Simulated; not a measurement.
# LaHg3N2: what a guessed cell relaxes into, part 3 of 3

Where does this trial cell of LaHg3N2 go when cell and atoms are let free?

DFT PBE, scalar-relativistic, plane waves, PAW. Earlier steps stand in the parts before.

**4. Another rough relaxation**

The end of the coarse run is made exact in the group found at a tolerance of 0.06 Å and reduced to its primitive cell.

Input file input.yaml:

```yaml
crystal:
  lattice:
    - [5.7308411423, 0.0, 0.0]
    - [-2.8654205711, 4.9630540143, 0.0]
    - [0.0, 0.0, 3.9978054196]
  atoms:
    - { symbol: La, position: [0.0, 0.0, 0.0] }
    - { symbol: Hg, position: [0.5, 0.0, 0.5] }
    - { symbol: Hg, position: [0.0, 0.5, 0.5] }
    - { symbol: Hg, position: [0.5, 0.5, 0.5] }
    - { symbol: "N", position: [0.3333333333, 0.6666666667, 0.0] }
    - { symbol: "N", position: [0.6666666667, 0.3333333333, 0.0] }
basis:
  ecutwfc: 420
kpoints:
  mp_grid: { grid: [6, 6, 4] }
hamiltonian:
  xc: pbe
scf:
  occupations: { method: gaussian, width: 0.1 }
  lower_state_search: "off"
output:
  forces: true
  stress: true
  eigenvalues: true
relax:
  adjacent_minimum: "off"
  f_tol: 0.04
  max_steps: 70
  cell: { stress_tol: 0.4 }
```

On the command line:

```
$ dft run input.yaml --threads 1 --pin off --max-ram 2560MiB --backend cpu --events-out ev --progress --plain --runs-dir out
```

The log of the run, shortened:

```text
[...]
relax step   2: F+E_penalty+E_count = -48453.54549852 eV  Δ(F+E_penalty+E_count) = -1.746e-8 eV  max|allowed force component| = 7.401e-17 eV/Å  Δτ_max = 0.0000 Å  P = -0.200 GPa  Ω = 113.707 Å³  stress off target by 2.84e-1 GPa  SCF on the basis re-selected at this cell (its energy is not [...]
SCF converged after 6 iterations
Free energy (F): -48453.545499 eV
[...]
E sigma→0 (E₀):  -48453.535841 eV
[...]
  cell:  # Å, volume = 113.7075 Å³
    - [5.7308411423087575, -2.8867721461313282e-11, 0.0]
    - [-2.865420571129379, 4.96305401430685, 0.0]
    - [0.0, 0.0, 3.9978054196]
  atoms:
    - { symbol: La, position: [0.0, 0.0, 0.0] }
    - { symbol: Hg, position: [0.5, 0.0, 0.5] }
    - { symbol: Hg, position: [0.0, 0.5, 0.5] }
    - { symbol: Hg, position: [0.5, 0.5, 0.5] }
    - { symbol: N, position: [0.33333333333333337, 0.6666666666666669, 0.0] }
    - { symbol: N, position: [0.6666666666666667, 0.33333333333333337, 0.0] }
```

It took 12 s on 1 thread of Arm Neoverse V2, shared host; peak memory 0.43 GiB.

**5. Relaxation on the finer mesh**

The end of the coarse run is made exact in the group found at a tolerance of 0.06 Å and reduced to its primitive cell.

Changes to input.yaml since step 4:

```diff
@@ -3,3 +3,3 @@
     - [5.7308411423, 0.0, 0.0]
-    - [-2.8654205711, 4.9630540143, 0.0]
+    - [-2.8654205712, 4.9630540143, 0.0]
     - [0.0, 0.0, 3.9978054196]
@@ -15,3 +15,3 @@
 kpoints:
-  mp_grid: { grid: [6, 6, 4] }
+  mp_grid: { grid: [12, 12, 10] }
 hamiltonian:
@@ -20,3 +20,2 @@
   occupations: { method: gaussian, width: 0.1 }
-  lower_state_search: "off"
 output:
@@ -25,6 +24,10 @@
   eigenvalues: true
+  write_density: true
+  write_potential: true
+  elf: true
+  volumetric_format: npy
 relax:
   adjacent_minimum: "off"
-  f_tol: 0.04
-  max_steps: 70
-  cell: { stress_tol: 0.4 }
+  f_tol: 0.01
+  max_steps: 80
+  cell: { stress_tol: 0.05 }
```

On the command line:

```
$ dft run input.yaml --threads 1 --pin off --max-ram 2560MiB --backend cpu --events-out ev --progress --plain --runs-dir out
```

The log of the run:

```text
Warning: RAYON_NUM_THREADS=1 ignored (pool sized by the plan → 1); use --threads N
[... 10 set-up lines as earlier in the session ...]
Crystal: 6 atoms, lattice volume = 113.707 Å³
Basis set: ecut = 420 eV, 2257 PW (Γ), exchange–correlation on 80×80×54 points (8 copies of the dense FFT grid, shifted against one another)
Bands: 49, of which v1, the nominal top of the filled ones, is band 41 counted from 1 (40 counted from 0)
[... 1 set-up line as earlier in the session ...]
Space group: P6/mmm (ITA 191), of the structure as read, at distance tolerance 4.8e-5 Å
k-points: 114 of 1440
[... 10 set-up lines as earlier in the session ...]
SCF iter   1: F=—  HF=-48453.616199 eV  |F-HF|=—  |Δ(HF+E_count)|=         —  Δρ=3.62e-3  dr2=3.01e-2  ethr=1.77e-3  ⟨swp⟩=5.6  Hψ=17245  notcnv=0
preconditioner: auto → Kerker (q_TF=auto, 2.578 Å⁻¹)  [metal: Δε(μ)=0.007 eV  Ē_g=8.575 eV  σ=0.100 eV  W_gap=0.04  n_scr=32 (ndim 8)  ℏωp=25.8 eV  f_vac=0.000  D(μ)=3.54/eV (n_scr^D=26)]
SCF iter   2: F=—  HF=-48453.615602 eV  |F-HF|=—  |Δ(HF+E_count)|=   5.97e-4  Δρ=2.20e-3  dr2=1.19e-2  ethr=3.72e-5  ⟨swp⟩=2.1  Hψ=9451  notcnv=0
SCF iter   3: F=—  HF=-48453.613882 eV  |F-HF|=—  |Δ(HF+E_count)|=   1.72e-3  Δρ=5.67e-4  dr2=6.04e-4  ethr=1.47e-5  ⟨swp⟩=2.2  Hψ=7568  notcnv=0
SCF iter   4: F=—  HF=-48453.613754 eV  |F-HF|=—  |Δ(HF+E_count)|=   1.27e-4  Δρ=2.50e-4  dr2=1.15e-4  ethr=7.46e-7  ⟨swp⟩=2.0  Hψ=8783  notcnv=0
SCF iter   5: F=—  HF=-48453.613742 eV  |F-HF|=—  |Δ(HF+E_count)|=   1.19e-5  Δρ=7.86e-5  dr2=9.83e-6  ethr=1.42e-7  ⟨swp⟩=2.0  Hψ=7526  notcnv=0
SCF iter   6: F=—  HF=-48453.613712 eV  |F-HF|=—  |Δ(HF+E_count)|=   3.06e-5  Δρ=2.18e-5  dr2=8.49e-7  ethr=1.21e-8  ⟨swp⟩=2.0  Hψ=9009  notcnv=0
SCF iter   7: F=-48453.613712 eV  HF=-48453.613712 eV  |F-HF|=3.09e-8  |Δ(HF+E_count)|=   6.09e-8  Δρ=7.42e-6  dr2=9.71e-8  ethr=1.23e-10  ⟨swp⟩=11.9  Hψ=42966  notcnv=0
SCF 1 converged in 7 iterations: F = -48453.613712 eV  dr2 = 9.71e-8
relax step   1: F+E_penalty+E_count = -48453.61371170 eV  Δ(F+E_penalty+E_count) = +0.000e0 eV  max|allowed force component| = 1.742e-16 eV/Å  Δτ_max = 0.0000 Å  P = -0.318 GPa  Ω = 113.707 Å³  (7 SCF iters, dr2 threshold 1.00e-7 eV, accepted)
Crystal: 6 atoms, lattice volume = 112.886 Å³
Basis set: ecut = 420 eV, 2233 PW (Γ), exchange–correlation on 80×80×54 points (8 copies of the dense FFT grid, shifted against one another)
[... 2 set-up lines as earlier in the session ...]
iter 1 solved again at ethr=2.39e-6 eV; its pass at ethr=3.10e-3 eV (dr2=1.93e-3 eV) is discarded
SCF iter   1: F=—  HF=-48453.615182 eV  |F-HF|=—  |Δ(HF+E_count)|=         —  Δρ=7.53e-4  dr2=2.29e-3  ethr=2.39e-6  ⟨swp⟩=2.3  Hψ=23625  notcnv=0
preconditioner: auto → Kerker (q_TF=auto, 2.581 Å⁻¹)  [metal: Δε(μ)=0.003 eV  Ē_g=8.612 eV  σ=0.100 eV  W_gap=0.02  n_scr=32 (ndim 8)  ℏωp=25.9 eV  f_vac=0.000  D(μ)=3.25/eV (n_scr^D=26)]
SCF iter   2: F=—  HF=-48453.614851 eV  |F-HF|=—  |Δ(HF+E_count)|=   3.31e-4  Δρ=4.07e-4  dr2=8.12e-4  ethr=2.39e-6  ⟨swp⟩=1.9  Hψ=5771  notcnv=0
SCF iter   3: F=—  HF=-48453.614654 eV  |F-HF|=—  |Δ(HF+E_count)|=   1.98e-4  Δρ=1.08e-4  dr2=4.73e-5  ethr=1.00e-6  ⟨swp⟩=2.0  Hψ=7060  notcnv=0
SCF iter   4: F=—  HF=-48453.614628 eV  |F-HF|=—  |Δ(HF+E_count)|=   2.53e-5  Δρ=3.32e-5  dr2=1.41e-6  ethr=5.84e-8  ⟨swp⟩=2.0  Hψ=8034  notcnv=0
iter 5 did not close the SCF: its close was put off for the readings that it lacked (scf_convergence_deferred on its scf_iter line)
SCF iter   5: F=-48453.614628 eV  HF=-48453.614628 eV  |F-HF|=5.17e-8  |Δ(HF+E_count)|=   9.23e-8  Δρ=9.39e-6  dr2=1.56e-7  ethr=1.74e-9  ⟨swp⟩=2.0  Hψ=9874  notcnv=0
SCF iter   6: F=-48453.614628 eV  HF=-48453.614628 eV  |F-HF|=9.79e-9  |Δ(HF+E_count)|=   3.49e-9  Δρ=3.27e-6  dr2=1.98e-8  ethr=1.93e-10  ⟨swp⟩=6.3  Hψ=35762  notcnv=0
SCF 2 converged in 6 iterations: F = -48453.614628 eV  dr2 = 1.98e-8
relax step   2: F+E_penalty+E_count = -48453.61462833 eV  Δ(F+E_penalty+E_count) = -9.166e-4 eV  max|allowed force component| = 7.401e-17 eV/Å  Δτ_max = 0.0000 Å  P = +0.340 GPa  Ω = 112.886 Å³  energy of the carried Pulay correction = +9.623e-4 eV  (6 SCF iters, dr2 threshold 2.61e-7 eV, rejected (line search))
Crystal: 6 atoms, lattice volume = 113.309 Å³
iter 1 solved again at ethr=6.31e-7 eV; its pass at ethr=3.10e-3 eV (dr2=5.11e-4 eV) is discarded
SCF iter   1: F=—  HF=-48453.614746 eV  |F-HF|=—  |Δ(HF+E_count)|=         —  Δρ=3.87e-4  dr2=6.09e-4  ethr=6.31e-7  ⟨swp⟩=2.2  Hψ=23662  notcnv=0
preconditioner: auto → Kerker (q_TF=auto, 2.580 Å⁻¹)  [metal: Δε(μ)=0.006 eV  Ē_g=8.637 eV  σ=0.100 eV  W_gap=0.03  n_scr=32 (ndim 8)  ℏωp=25.9 eV  f_vac=0.000  D(μ)=3.18/eV (n_scr^D=26)]
SCF iter   2: F=—  HF=-48453.614663 eV  |F-HF|=—  |Δ(HF+E_count)|=   8.24e-5  Δρ=2.10e-4  dr2=2.18e-4  ethr=6.31e-7  ⟨swp⟩=1.9  Hψ=5770  notcnv=0
SCF iter   3: F=—  HF=-48453.614612 eV  |F-HF|=—  |Δ(HF+E_count)|=   5.18e-5  Δρ=5.52e-5  dr2=1.24e-5  ethr=2.69e-7  ⟨swp⟩=2.0  Hψ=7076  notcnv=0
SCF iter   4: F=—  HF=-48453.614579 eV  |F-HF|=—  |Δ(HF+E_count)|=   3.29e-5  Δρ=1.69e-5  dr2=3.69e-7  ethr=1.53e-8  ⟨swp⟩=2.0  Hψ=8200  notcnv=0
SCF iter   5: F=—  HF=-48453.614579 eV  |F-HF|=—  |Δ(HF+E_count)|=   4.38e-8  Δρ=4.87e-6  dr2=4.27e-8  ethr=4.56e-10  ⟨swp⟩=2.0  Hψ=9932  notcnv=0
SCF iter   6: F=—  HF=-48453.614579 eV  |F-HF|=—  |Δ(HF+E_count)|=  8.29e-10  Δρ=1.69e-6  dr2=5.43e-9  ethr=5.28e-11  ⟨swp⟩=2.0  Hψ=7061  notcnv=0
SCF iter   7: F=—  HF=-48453.614579 eV  |F-HF|=—  |Δ(HF+E_count)|=  6.69e-10  Δρ=6.45e-7  dr2=6.05e-10  ethr=6.71e-12  ⟨swp⟩=2.1  Hψ=8509  notcnv=0
SCF iter   8: F=-48453.614579 eV  HF=-48453.614579 eV  |F-HF|=0.00e0  |Δ(HF+E_count)|=  8.73e-11  Δρ=1.24e-7  dr2=2.73e-11  ethr=1.00e-12  ⟨swp⟩=4.8  Hψ=29884  notcnv=0
SCF 3 converged in 8 iterations: F = -48453.614579 eV  dr2 = 2.73e-11
relax step   3: F+E_penalty+E_count = -48453.61457862 eV  Δ(F+E_penalty+E_count) = -8.669e-4 eV  max|allowed force component| = 8.943e-17 eV/Å  Δτ_max = 0.0000 Å  P = -0.003 GPa  Ω = 113.309 Å³  energy of the carried Pulay correction = +4.648e-4 eV  (8 SCF iters, accepted)
[... 1 set-up line as earlier in the session ...]
iter 1 solved again at ethr=1.70e-7 eV; its pass at ethr=3.10e-3 eV (dr2=1.38e-4 eV) is discarded
SCF iter   1: F=—  HF=-48453.614156 eV  |F-HF|=—  |Δ(HF+E_count)|=         —  Δρ=1.30e-5  dr2=4.51e-8  ethr=1.70e-7  ⟨swp⟩=3.2  Hψ=34506  notcnv=0
eigensolver tolerance schedule: the retry pair's looser diagonalisation over-reported the residual by 3048.06 of it (diagonalisation noise at 0.20 of the residual, at the tolerance the schedule requests for it); recorded, not acted on — ethr = c·dr2/N_el stays at c = 1.0e-1
preconditioner: auto → Kerker (q_TF=auto, 2.580 Å⁻¹)  [metal: Δε(μ)=0.005 eV  Ē_g=8.622 eV  σ=0.100 eV  W_gap=0.03  n_scr=32 (ndim 8)  ℏωp=25.9 eV  f_vac=0.000  D(μ)=3.21/eV (n_scr^D=26)]
SCF iter   2: F=—  HF=-48453.614135 eV  |F-HF|=—  |Δ(HF+E_count)|=   2.05e-5  Δρ=6.40e-6  dr2=6.14e-9  ethr=5.57e-11  ⟨swp⟩=2.6  Hψ=10900  notcnv=0
SCF iter   3: F=—  HF=-48453.614135 eV  |F-HF|=—  |Δ(HF+E_count)|=   2.02e-8  Δρ=1.46e-6  dr2=4.43e-10  ethr=7.59e-12  ⟨swp⟩=2.0  Hψ=8469  notcnv=0
iter 4 did not close the SCF: its close was put off for the readings that it lacked (scf_convergence_deferred on its scf_iter line)
SCF iter   4: F=-48453.614135 eV  HF=-48453.614135 eV  |F-HF|=1.46e-11  |Δ(HF+E_count)|=   1.11e-9  Δρ=7.49e-8  dr2=3.93e-12  ethr=1.00e-12  ⟨swp⟩=2.0  Hψ=8774  notcnv=0
iter 5 did not close the SCF: its close was put off for the readings that it lacked (scf_convergence_deferred on its scf_iter line)
SCF iter   5: F=-48453.614135 eV  HF=-48453.614135 eV  |F-HF|=7.28e-12  |Δ(HF+E_count)|=  1.46e-11  Δρ=1.99e-8  dr2=7.61e-13  ethr=1.00e-12  ⟨swp⟩=1.0  Hψ=5586  notcnv=0
iter 6 did not close the SCF: its close was put off for the readings that it lacked (scf_convergence_deferred on its scf_iter line)
SCF iter   6: F=-48453.614135 eV  HF=-48453.614135 eV  |F-HF|=7.28e-12  |Δ(HF+E_count)|=    0.00e0  Δρ=5.51e-9  dr2=3.68e-14  ethr=1.00e-12  ⟨swp⟩=1.0  Hψ=5586  notcnv=0
iter 7 did not close the SCF: its close was put off for the readings that it lacked (scf_convergence_deferred on its scf_iter line)
SCF iter   7: F=-48453.614135 eV  HF=-48453.614135 eV  |F-HF|=1.46e-11  |Δ(HF+E_count)|=    0.00e0  Δρ=1.01e-9  dr2=1.44e-15  ethr=1.00e-12  ⟨swp⟩=1.0  Hψ=5586  notcnv=0
SCF iter   8: F=-48453.614135 eV  HF=-48453.614135 eV  |F-HF|=0.00e0  |Δ(HF+E_count)|=    0.00e0  Δρ=3.53e-10  dr2=2.66e-16  ethr=1.00e-12  ⟨swp⟩=2.6  Hψ=16458  notcnv=0
SCF 4 converged in 8 iterations: F = -48453.614135 eV  dr2 = 2.66e-16
relax step   4: F+E_penalty+E_count = -48453.61413529 eV  Δ(F+E_penalty+E_count) = +4.433e-4 eV  max|allowed force component| = 1.110e-16 eV/Å  Δτ_max = 0.0000 Å  P = -0.008 GPa  Ω = 113.309 Å³  stress off target by 8.26e-3 GPa  SCF on the basis re-selected at this cell (its energy is not comparable with the rows above)  (8 SCF iters)
basis re-selected at this cell: Δ(F+E_penalty+E_count) = +4.433e-4 eV, ΔP = -0.005 GPa vs the last step (what re-selecting the basis moved, of the pressure what is left beyond the Pulay correction that the steps carried, after the strain that the cell walked since its last selection, with what the two solves' SCF thresholds leave and, on support functions, any second-order correction that the steps lacked; it is no measure of the basis error at this ecutwfc). This SCF's stress stands 8.26e-3 GPa from its target on what of the cell is left free (relax.cell.stress_tol is 5.00e-2 GPa) and its largest allowed force component is 1.11e-16 eV/Å (relax.f_tol is 1.00e-2 eV/Å): within both
SCF converged after 8 iterations
Free energy (F): -48453.614135 eV
Harris-Foulkes:  -48453.614135 eV  (|F-HF|=0.00e0)
Internal energy: -48453.598109 eV  (E = F + TS)
E sigma→0 (E₀):  -48453.606122 eV
Entropy (-TS):   -0.016026 eV (-2.671 meV/atom)
Fermi energy:    14.046657 eV
--- Per-component energies (eV) ---
  E_band       = -1155.400625
  E_kinetic    = 2244.979026
  E_local      = -9299.247980  (includes V_loc(G=0)·N_el)
  E_nonlocal   = 405.321873
  E_hartree    = 3997.547190
  E_xc         = -917.770622
  E_vxc        = -1083.399823  (∫ρ·V_xc dr)
  E_paw        = -35499.083447  (= ΣΔE_a)
  E_vpaw       = -1418.151154  (= ΣTr[D̂ρ^β])
  E_aug_tail   = 0.003053  (compensation charges beyond the density's cutoff)
  E_ewald      = -9385.347203
  E_smearing   = -0.016026  (= −TS)
  E_closure    = -0.000000  (closes the sum)
  Σ components = -48453.614135   (vs F -48453.614135, Δ=0.00e0)
--- Forces (eV/Å), atoms counted from 1 ---
  atom   1  La     0.00000000    -0.00000000     0.00000000
  atom   2  Hg     0.00000000     0.00000000     0.00000000
  atom   3  Hg    -0.00000000     0.00000000     0.00000000
  atom   4  Hg     0.00000000    -0.00000000     0.00000000
  atom   5  N     -0.00000000     0.00000000     0.00000000
  atom   6  N      0.00000000    -0.00000000     0.00000000
  max |Σ_I F_I| component: 3.70e-17 eV/Å
--- Stress (GPa, compression-positive) ---
       -0.007362       0.000000       0.000000
        0.000000      -0.007362       0.000000
        0.000000       0.000000      -0.008256
  P = ⅓ Tr σ = -0.0077 GPa (-0.077 kbar)
--- Band table (eV; the first three rows and the last of 114) ---
  k-point 0: bands = ["-100.8360", "-100.8316", "-100.8316", "-49.3770", "-49.3762", "-49.3762", "-49.3263", "-49.2659", "-49.2659", "-49.2069", "-49.1961", "-49.1961", "-19.0325", "-2.6879", "-2.6879", "-2.4785", "0.2332", "1.4592", "5.3778", "5.7666", "5.7666", "5.7945", "6.2500", "6.8460", "6.8460", "7.0760", "7.0760", "7.7084", "7.7084", "7.7529", "7.9971", "7.9971", "8.8402", "10.1138", "11.2391", "11.3487", "11.3487", "12.4064", "12.4064", "14.5576", "15.0191", "15.0746", "15.0746", "15.4969", "15.5726", "15.5726", "15.6156", "15.7341", "15.9764"]
  k-point 1: bands = ["-100.8360", "-100.8316", "-100.8316", "-49.3770", "-49.3762", "-49.3762", "-49.3263", "-49.2659", "-49.2659", "-49.2070", "-49.1961", "-49.1961", "-19.0295", "-2.6845", "-2.6845", "-2.5274", "0.2921", "1.4123", "5.3309", "5.7770", "5.7770", "5.9403", "6.2908", "6.8342", "6.8342", "7.1406", "7.1406", "7.7144", "7.7144", "7.7457", "7.9799", "7.9799", "8.8403", "9.5156", "11.3294", "11.3294", "11.9446", "12.4770", "12.4770", "13.8129", "14.9565", "14.9565", "15.1521", "15.5324", "15.5324", "15.6223", "15.6339", "15.7942", "16.3455"]
  k-point 2: bands = ["-100.8360", "-100.8316", "-100.8316", "-49.3770", "-49.3762", "-49.3762", "-49.3263", "-49.2659", "-49.2659", "-49.2072", "-49.1963", "-49.1963", "-19.0217", "-2.6756", "-2.6756", "-2.6518", "0.4562", "1.2977", "5.1809", "5.8023", "5.8023", "6.3440", "6.3905", "6.8030", "6.8030", "7.3191", "7.3191", "7.7271", "7.7375", "7.7375", "7.9398", "7.9398", "8.7510", "8.8407", "11.2672", "11.2672", "12.6491", "12.6491", "12.7031", "13.0473", "14.6025", "14.6025", "15.3614", "15.3614", "15.3814", "15.6396", "15.6617", "15.9471", "15.9471"]
  k-point 113: bands = ["-100.8338", "-100.8338", "-100.8316", "-49.3672", "-49.3547", "-49.3547", "-49.3181", "-49.3181", "-49.2750", "-49.2022", "-49.2022", "-49.1967", "-19.0011", "-2.9236", "-2.6734", "-2.6734", "1.0856", "1.0856", "5.9921", "5.9921", "6.2689", "6.7271", "6.7320", "6.7320", "7.0875", "7.0875", "7.5206", "7.5452", "7.6420", "7.6420", "7.7793", "7.7793", "7.9959", "8.2871", "8.2871", "11.3019", "11.9462", "12.6933", "12.6933", "13.9495", "14.4910", "14.4910", "15.4838", "15.5218", "15.5218", "15.6596", "15.7350", "15.7350", "15.8184"]
--- Relaxed structure (3 steps of the walk, 2 accepted, 1 SCFs on fresh bases) ---
  F+E_penalty+E_count = -48453.61413529 eV   max|allowed force component| = 1.110e-16 eV/Å   (the final SCF, on the basis selected at the relaxed cell)
  cell:  # Å, volume = 113.3095 Å³
    - [5.7232998457196285, 2.8829376416392708e-11, 0.0]
    - [-2.8616499228847814, 4.956523059854342, 0.0]
    - [0.0, 0.0, 3.994317622172223]
  atoms:
    - { symbol: La, position: [4.908363827818003e-36, 7.949704903328784e-36, 0.0] }
    - { symbol: Hg, position: [0.5, -4.0389678347315804e-28, 0.5] }
    - { symbol: Hg, position: [0.0, 0.5, 0.5] }
    - { symbol: Hg, position: [0.5, 0.5000000000000001, 0.5] }
    - { symbol: N, position: [0.33333333333333337, 0.6666666666666667, 0.0] }
    - { symbol: N, position: [0.6666666666666666, 0.3333333333333333, 0.0] }
```

Run time: 2.2 min. Hardware: 1 thread of Arm Neoverse V2, shared host; peak memory 0.71 GiB.

The steps of the relaxation:

```csv
step,E - E(step 1) (eV/cell),largest force component (eV/Å),pressure (GPa),volume (Å³)
1,0.0000,0.0000,-0.32,113.71
2,-0.0009,0.0000,0.34,112.89
3,-0.0009,0.0000,0.00,113.31
4,-0.0004,0.0000,-0.01,113.31
```

Step 1 is the start. Step 4 repeats the geometry before it on a plane-wave basis chosen anew for that cell, so its energy need not be comparable with the rows above. Step 2 was tried and not accepted.

|  | before | after | change |
| --- | --- | --- | --- |
| a (Å) | 5.731 | 5.723 | -0.1 % |
| b (Å) | 5.731 | 5.723 | -0.1 % |
| c (Å) | 3.998 | 3.994 | -0.1 % |
| volume (Å³/atom) | 18.95 | 18.88 | -0.4 % |
| shortest distance (Å) | 2.595 | 2.592 | -0.1 % |
| space group (0.01 Å) | P6/mmm | P6/mmm | same |

Forces and stress were held to the start's 24 operations: a distortion of lower symmetry was not tested.

Density in a lattice plane of the grid's cell (edges 5.72 and 5.72 Å, at 0.000 of the third edge), which holds La and N.

Values in e/Å³, 12 rows by 12 columns:
```
1.62 1.25 0.29 0.08 0.10 0.14 0.14 0.09 0.08 0.28 1.26 1.65
0.90 0.29 0.10 0.15 0.40 0.63 0.39 0.15 0.10 0.27 0.89 1.26
0.14 0.08 0.15 0.69 2.31 2.32 0.66 0.15 0.08 0.14 0.27 0.28
0.06 0.10 0.40 2.31 3.62 2.34 0.42 0.10 0.06 0.08 0.10 0.08
0.07 0.14 0.63 2.32 2.34 0.64 0.15 0.07 0.10 0.15 0.15 0.09
0.08 0.14 0.39 0.66 0.42 0.15 0.09 0.15 0.42 0.66 0.39 0.14
0.07 0.09 0.15 0.15 0.10 0.07 0.15 0.64 2.34 2.32 0.63 0.14
0.06 0.08 0.10 0.08 0.06 0.10 0.42 2.34 3.62 2.31 0.40 0.10
0.14 0.28 0.27 0.14 0.08 0.15 0.66 2.32 2.31 0.69 0.15 0.08
0.90 1.26 0.89 0.27 0.10 0.15 0.39 0.63 0.40 0.15 0.10 0.29
1.62 1.65 1.26 0.28 0.08 0.09 0.14 0.14 0.10 0.08 0.29 1.25
1.35 1.62 0.90 0.14 0.06 0.07 0.08 0.07 0.06 0.14 0.90 1.62
```
Columns run along the first of these edges and rows up along the second, over one cell in 12 and 12 even steps from the bottom left corner. Atoms in the plane (fractional): La at (0.00, 0.00), N at (0.33, 0.67), N at (0.67, 0.33).

ELF in the same plane.

Ten even steps from '0' (0.03) to '9' (0.86):
```
159972000000000000389841
899720012333322101599976
986201356787753101489999
741014789999974100368998
100147999899974100134543
001379973489962000000000
001589842699731000000000
002699877997310012333210
002699999973100135776420
002589997520002579998520
002467753100137999999620
001233321001379977899620
000000000013799624898510
000000000026998437997310
134543100147999899974100
789986300147999998741014
999998410135778765310268
867999510122333321002799
114898300000000000027995
005996100000000000169950
```
Columns run along the first of these edges and rows up along the second, over one cell in 24 and 20 even steps from the bottom left corner. Atoms in the plane (fractional): La at (0.00, 0.00), N at (0.33, 0.67), N at (0.67, 0.33).

Both are smooth fields of the valence electrons: close to the nuclei they are not physical.

Maxima of ELF outside the ion cores: 0.86 beside N, off the lines to its neighbours, 0.6 Å from N.

**6. Summary of results**

This closing draws on all 3 parts. Changes of volume or cell count from the first structure of part 1.

```
                                                              quantity                                                                       value
                                symmetry at the end (tolerance 0.05 Å)                                                space group P6/mmm (No. 191)
                                                     conventional cell  a = 5.723 Å, b = 5.723 Å, c = 3.994 Å, α = 90.00°, β = 90.00°, γ = 120.00°
                                                                volume                                                               18.88 Å³/atom
energy over the elements (uncorrected; H, N, O, F and Cl as molecules)                                                               +0.81 eV/atom
                                                       gap on the mesh                                                                none (metal)
```

The space group P6/mmm (No. 191) is kept, and the volume per atom shrinks by 19.7 % from the first guess. The formation energy is positive, so the separate elements lie lower. No finished test with a distortion of lower symmetry is shown, so the end may be a saddle point. Spin-orbit coupling is left out for Hg, La. The final runs have no spin polarisation, so no magnetic state was tried and one may lie lower.
